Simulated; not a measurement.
# BH₄NOSi: single points with varied inputs

Aim: run BH₄NOSi under a spread of inputs, and see what each costs and gives.

Method: the settings change from run to run; program: unnamed code, Gaussian basis.

### 1 The molecule

The geometry comes from an earlier relaxation with PBE0-D4 in a triple-zeta def2 set; it is a stationary point, not always the lowest conformer.

SMILES `OB1N[SiH2]1`, 8 atoms, charge 0, spin multiplicity 1.

Atoms are counted from 1 here; the program's logs count them from 0.

Bond lengths: O1–B2 1.350 Å, O1–H5 0.962 Å, B2–N3 1.394 Å, B2–Si4 1.923 Å, N3–Si4 1.759 Å, N3–H6 1.009 Å, Si4–H7 1.488 Å, Si4–H8 1.488 Å. Angles: B2–O1–H5 113.7°, O1–B2–N3 139.4°, O1–B2–Si4 158.9°, N3–B2–Si4 61.6°, B2–N3–Si4 74.2°, B2–N3–H6 140.3°, Si4–N3–H6 145.5°, B2–Si4–N3 44.2°, B2–Si4–H7 125.7°, B2–Si4–H8 125.7°, N3–Si4–H7 115.8°, N3–Si4–H8 115.8°, H7–Si4–H8 108.5°.

### 2 B3LYP/6-31G*

Set apart from the defaults: density fitting with cc-pVTZ-jkfit, a point charge of -1.00 e beside it, D3(BJ) with three-body dispersion.

File in.yaml:

```yaml
crystal:
  periodic: [false, false, false]
  atoms:
    - {symbol: O, position_ang: [0.885740, 1.819277, 0.641597]}
    - {symbol: B, position_ang: [0.390488, 0.624274, 0.253888]}
    - {symbol: N, position_ang: [-0.746869, 0.096627, -0.355293]}
    - {symbol: Si, position_ang: [0.303349, -1.276184, -0.028882]}
    - {symbol: H, position_ang: [0.299726, 2.559299, 0.456021]}
    - {symbol: H, position_ang: [-1.630762, 0.394726, -0.738904]}
    - {symbol: H, position_ang: [-0.221000, -2.275102, 0.940761]}
    - {symbol: H, position_ang: [0.811528, -2.000117, -1.224990]}
basis:
  gaussian: {orbitals: "6-31G*", fitting: {mean_field: cc-pVTZ-jkfit}, point_charges: [{charge: -1.00, position_ang: [3.845, 0.605, -0.110]}]}
hamiltonian: {xc: {name: B3LYP}, dispersion: d3bjatm}
output: {forces: true}
```

Run with:

```sh
> dft run in.yaml --threads 2 --pin off --events-out ev --progress --plain --max-ram 4352MiB
```

Standard output:

```text
Functional definition: B3LYP
  name "B3LYP"
  cite "Stephens, Devlin, Chabalowski & Frisch, J. Phys. Chem. 98, 11623 (1994) doi:10.1021/j100096a001"
  cite "Becke, Phys. Rev. A 38, 3098 (1988) doi:10.1103/PhysRevA.38.3098"
  cite "Lee, Yang & Parr, Phys. Rev. B 37, 785 (1988) doi:10.1103/PhysRevB.37.785"
  cite "Vosko, Wilk & Nusair, Can. J. Phys. 58, 1200 (1980) doi:10.1139/p80-159"
  parameter a0 = 0.2
  parameter ax = 0.72
  parameter ac = 0.81
  exchange = (1 - a0 - ax)*slater_x + ax*b88_x + a0*exact_x
  correlation = (1 - ac)*vwn_rpa_c + ac*lyp_c
478 factors; integrals over basis functions are off by at most 1.8e-1 eV
mean field evaluation 1: about -12148.3591 eV, gradient 6.7e1 eV
mean field evaluation 2: about -12133.3733 eV, gradient 1.0e2 eV
mean field evaluation 4: about -12156.7403 eV, gradient 8.0e0 eV
mean field evaluation 8: about -12156.8565 eV, gradient 2.1e-1 eV
mean field evaluation 16: about -12156.8567 eV, gradient 1.5e-5 eV
mean field -12156.85667194 eV, -446.7562424803 hartree, gradient 1.5e-5 eV, S^2 0.000000; 0 other end points of the search recorded, 0 dependent functions left out
the calculation of the forces begins
reference -12156.85687889 eV, -446.7562500855 hartree; 19, 19 occupied and 53, 53 virtual orbitals, 478 factors
Total energy: -12157.10490190 eV, -446.7653647632 hartree
Atom 0 at     0.885740     1.819277     0.641597 Å, force     0.097080    -0.242843     0.312275 eV/Å
Atom 1 at     0.390488     0.624274     0.253888 Å, force     0.663495     0.271053     0.229032 eV/Å
Atom 2 at    -0.746869     0.096627    -0.355293 Å, force    -0.708332     0.036136    -0.202017 eV/Å
Atom 3 at     0.303349    -1.276184    -0.028882 Å, force     0.748143    -0.023068     0.134996 eV/Å
Atom 4 at     0.299726     2.559299     0.456021 Å, force    -0.280059     0.195459    -0.188577 eV/Å
Atom 5 at    -1.630762     0.394726    -0.738904 Å, force    -0.285171     0.168278    -0.223145 eV/Å
Atom 6 at    -0.221000    -2.275102     0.940761 Å, force    -0.159995    -0.204398     0.046612 eV/Å
Atom 7 at     0.811528    -2.000117    -1.224990 Å, force    -0.097102    -0.130233    -0.024616 eV/Å
Dipole moment:    -0.119904     0.366301    -0.161463 e Å
```

Run time: 0.95 s. Hardware: 2 threads of Arm Neoverse V1, shared host.

Largest force 0.761 eV/Å, dipole 2.01 D.

### 3 B3LYP5/aug-cc-pVTZ

Options: a grid of angular degree 47, high accuracy.

Changes to in.yaml since step 2:

```diff
@@ -12,4 +12,5 @@
 basis:
-  gaussian: {orbitals: "6-31G*", fitting: {mean_field: cc-pVTZ-jkfit}, point_charges: [{charge: -1.00, position_ang: [3.845, 0.605, -0.110]}]}
-hamiltonian: {xc: {name: B3LYP}, dispersion: d3bjatm}
+  gaussian: {orbitals: aug-cc-pVTZ, final_grid: {core_spheres: 20, valence_spheres: 16, degree: 47}}
+hamiltonian: {xc: {name: B3LYP5}}
+accuracy: high
 output: {forces: true}
```

Launched as before.

Standard output:

```text
Functional definition: B3LYP5
  name "B3LYP5"
  cite "Stephens, Devlin, Chabalowski & Frisch, J. Phys. Chem. 98, 11623 (1994) doi:10.1021/j100096a001"
  cite "Becke, Phys. Rev. A 38, 3098 (1988) doi:10.1103/PhysRevA.38.3098"
  cite "Lee, Yang & Parr, Phys. Rev. B 37, 785 (1988) doi:10.1103/PhysRevB.37.785"
  cite "Vosko, Wilk & Nusair, Can. J. Phys. 58, 1200 (1980) doi:10.1139/p80-159"
  parameter a0 = 0.2
  parameter ax = 0.72
  parameter ac = 0.81
  exchange = (1 - a0 - ax)*slater_x + ax*b88_x + a0*exact_x
  correlation = (1 - ac)*vwn5_c + ac*lyp_c
4196 factors; integrals over basis functions are off by at most 3.6e-9 eV
mean field evaluation 1: about -12143.2937 eV, gradient 8.4e1 eV
mean field evaluation 2: about -12112.0741 eV, gradient 1.4e2 eV
mean field evaluation 4: about -12155.8339 eV, gradient 1.2e1 eV
mean field evaluation 8: about -12156.2441 eV, gradient 8.0e-1 eV
mean field evaluation 16: about -12156.2458 eV, gradient 1.1e-4 eV
mean field -12156.24582431 eV, -446.7337942440 hartree, gradient 1.5e-8 eV, S^2 0.000000; 0 other end points of the search recorded, 0 dependent functions left out
the calculation of the forces begins
reference -12156.24587293 eV, -446.7337960308 hartree; 19, 19 occupied and 261, 261 virtual orbitals, 4196 factors
Total energy: -12156.24587293 eV, -446.7337960308 hartree
Atom 0 at     0.885740     1.819277     0.641597 Å, force     0.096022     0.127383     0.061922 eV/Å
Atom 1 at     0.390488     0.624274     0.253888 Å, force    -0.041479    -0.055441    -0.026837 eV/Å
Atom 2 at    -0.746869     0.096627    -0.355293 Å, force    -0.170209     0.181059    -0.058195 eV/Å
Atom 3 at     0.303349    -1.276184    -0.028882 Å, force     0.178077    -0.404526     0.033470 eV/Å
Atom 4 at     0.299726     2.559299     0.456021 Å, force    -0.025281     0.119397     0.003166 eV/Å
Atom 5 at    -1.630762     0.394726    -0.738904 Å, force    -0.036322     0.026331    -0.013966 eV/Å
Atom 6 at    -0.221000    -2.275102     0.940761 Å, force     0.012790     0.006430    -0.027448 eV/Å
Atom 7 at     0.811528    -2.000117    -1.224990 Å, force    -0.013598    -0.000632     0.027888 eV/Å
Dipole moment:    -0.396411     0.200681    -0.163558 e Å
```

Run time: 45 s. Hardware: 2 threads of Arm Neoverse V1, shared host; peak memory 2.2 GiB.

Largest force 0.443 eV/Å, dipole 2.27 D.

### 4 CCSD(T)/def2-TZVPP

This run has the search for lower states set to light.

Changes to in.yaml since step 3:

```diff
@@ -12,5 +12,5 @@
 basis:
-  gaussian: {orbitals: aug-cc-pVTZ, final_grid: {core_spheres: 20, valence_spheres: 16, degree: 47}}
-hamiltonian: {xc: {name: B3LYP5}}
-accuracy: high
-output: {forces: true}
+  gaussian: {orbitals: def2-TZVPP}
+hamiltonian: {xc: {name: HF}}
+correlation: {method: ccsd_t}
+scf: {lower_state_search: light}
```

Launched as before.

Standard output:

```text
Functional definition: HF
  name "HF"
  cite "Fock, Z. Phys. 61, 126 (1930) doi:10.1007/BF01340294"
  parent pbe
  exchange = exact_x
  correlation = 0
1141 factors; integrals over basis functions are off by at most 9.6e-4 eV
mean field evaluation 1: about -12114.8351 eV, gradient 4.6e1 eV
mean field evaluation 2: about -12115.0379 eV, gradient 4.6e1 eV
mean field evaluation 4: about -12119.4696 eV, gradient 3.5e0 eV
mean field evaluation 8: about -12119.5347 eV, gradient 3.2e-1 eV
mean field evaluation 16: about -12114.8344 eV, gradient 4.6e1 eV
mean field -12119.53509577 eV, -445.3846998538 hartree, gradient 2.4e-6 eV, S^2 0.000000; 0 other end points of the search recorded, 0 dependent functions left out
8 core orbitals not correlated: weight in the atoms' cores, before any rotation towards them, 1.000 or more for the frozen orbitals, at most 0.000 for the correlated occupied ones
reference -12119.53509577 eV, -445.3846998538 hartree; 11, 11 occupied and 172, 172 virtual orbitals, 1141 factors
second order -17.97744853 eV of doubles, -0.00000000 eV of singles
cycle   1  -18.14764538 eV  change   -1.7e-1 eV  update   9.5e-2
cycle   2  -18.60646199 eV  change   -4.6e-1 eV  update   2.8e-2
cycle   3  -18.70613796 eV  change   -1.0e-1 eV  update   1.5e-2
cycle   4  -18.69241916 eV  change    1.4e-2 eV  update   3.5e-3
cycle   5  -18.69250573 eV  change   -8.7e-5 eV  update   1.6e-3
cycle   6  -18.69291868 eV  change   -4.1e-4 eV  update   4.8e-4
cycle   7  -18.69257978 eV  change    3.4e-4 eV  update   1.8e-4
cycle   8  -18.69255795 eV  change    2.2e-5 eV  update   6.7e-5
cycle   9  -18.69258362 eV  change   -2.6e-5 eV  update   2.6e-5
perturbative correction -0.77035186 eV, -0.0283099088 hartree
Total energy: -12138.99803125 eV, -446.0999495402 hartree
```

Run time: 47 s. Hardware: 2 threads of Arm Neoverse V1, shared host; peak memory 2.1 GiB.

T1 0.013.

### 5 RPA/6-31++G**

Options: charge +1, multiplicity 2, correlated electrons set to outside_noble_gas.

Changes to in.yaml since step 4:

```diff
@@ -12,5 +12,6 @@
 basis:
-  gaussian: {orbitals: def2-TZVPP}
-hamiltonian: {xc: {name: HF}}
-correlation: {method: ccsd_t}
-scf: {lower_state_search: light}
+  gaussian: {orbitals: "6-31++G**"}
+total_charge: 1
+magnetization: {spin_polarized: true, initial_magnetization: 1}
+hamiltonian: {xc: {name: PBE}}
+correlation: {method: rpa, electrons: outside_noble_gas}
```

Same command.

Standard output:

```text
Functional definition: PBE
  name "PBE"
  cite "Perdew, Burke & Ernzerhof, Phys. Rev. Lett. 77, 3865 (1996) doi:10.1103/PhysRevLett.77.3865"
  parent pbe
  parameter kappa = 0.804
  parameter beta = 0.06672455060314922
  exchange = pbe_x(kappa = kappa, mu = beta*pi^2/3)
  correlation = pbe_c(beta = beta)
920 factors; integrals over basis functions are off by at most 9.6e-4 eV
mean field evaluation 1: about -12105.8874 eV, gradient 8.5e1 eV
mean field evaluation 2: about -12105.8823 eV, gradient 8.5e1 eV
mean field evaluation 4: about -12122.6960 eV, gradient 5.0e1 eV
mean field evaluation 8: about -12138.6735 eV, gradient 2.7e0 eV
mean field evaluation 16: about -12138.7100 eV, gradient 1.5e-3 eV
mean field evaluation 32: about -12138.5657 eV, gradient 7.9e-1 eV
mean field evaluation 64: about -12084.7584 eV, gradient 5.7e1 eV
mean field -12138.70998560 eV, -446.0893640578 hartree, gradient 5.3e-6 eV, S^2 0.751909; 5 other end points of the search recorded, 0 dependent functions left out
8 core orbitals not correlated: weight in the atoms' cores, before any rotation towards them, 1.000 or more for the frozen orbitals, at most 0.000 for the correlated occupied ones
reference -12107.45438087 eV, -444.9407417696 hartree; 11, 10 occupied and 85, 86 virtual orbitals, 920 factors
Total energy: -12129.95298673 eV, -445.7675502847 hartree
```

Wall time 7 s (2 threads of Arm Neoverse V1, shared host).

⟨S²⟩ 0.752.

### 6 revPBE0/6-31G

Options: D3(BJ) with three-body dispersion, relativity set to scalar.

Changes to in.yaml since step 5:

```diff
@@ -12,6 +12,3 @@
 basis:
-  gaussian: {orbitals: "6-31++G**"}
-total_charge: 1
-magnetization: {spin_polarized: true, initial_magnetization: 1}
-hamiltonian: {xc: {name: PBE}}
-correlation: {method: rpa, electrons: outside_noble_gas}
+  gaussian: {orbitals: 6-31G}
+hamiltonian: {xc: {name: revPBE0}, dispersion: d3bjatm, pseudopotentials: {relativity: scalar}}
```

Launched as before.

Standard output:

```text
Functional definition: revPBE0
  name "revPBE0"
  cite "Zhang & Yang, Phys. Rev. Lett. 80, 890 (1998) doi:10.1103/PhysRevLett.80.890"
  cite "Adamo & Barone, J. Chem. Phys. 110, 6158 (1999) doi:10.1063/1.478522"
  cite "Perdew, Burke & Ernzerhof, Phys. Rev. Lett. 77, 3865 (1996) doi:10.1103/PhysRevLett.77.3865"
  parameter a = 0.25
  parameter kappa = 1.245
  parameter beta = 0.06672455060314922
  exchange = (1 - a)*pbe_x(kappa = kappa, mu = beta*pi^2/3) + a*exact_x
  correlation = pbe_c(beta = beta)
604 factors; integrals over basis functions are off by at most 2.1e-4 eV
mean field evaluation 1: about -12160.7937 eV, gradient 5.9e1 eV
mean field evaluation 2: about -12152.0100 eV, gradient 8.4e1 eV
mean field evaluation 4: about -12167.4947 eV, gradient 5.9e0 eV
mean field evaluation 8: about -12167.7132 eV, gradient 8.9e-2 eV
mean field evaluation 16: about -12167.7132 eV, gradient 3.3e-5 eV
mean field -12167.71323032 eV, -447.1552136421 hartree, gradient 3.3e-5 eV, S^2 0.000000; 0 other end points of the search recorded, 0 dependent functions left out
reference -12167.71325969 eV, -447.1552147213 hartree; 19, 19 occupied and 29, 29 virtual orbitals, 604 factors
Total energy: -12168.01601581 eV, -447.1663408034 hartree
Relativity: scalar
```

It took 0.85 s on 2 threads of Arm Neoverse V1, shared host.

[end of part 1 of 2]
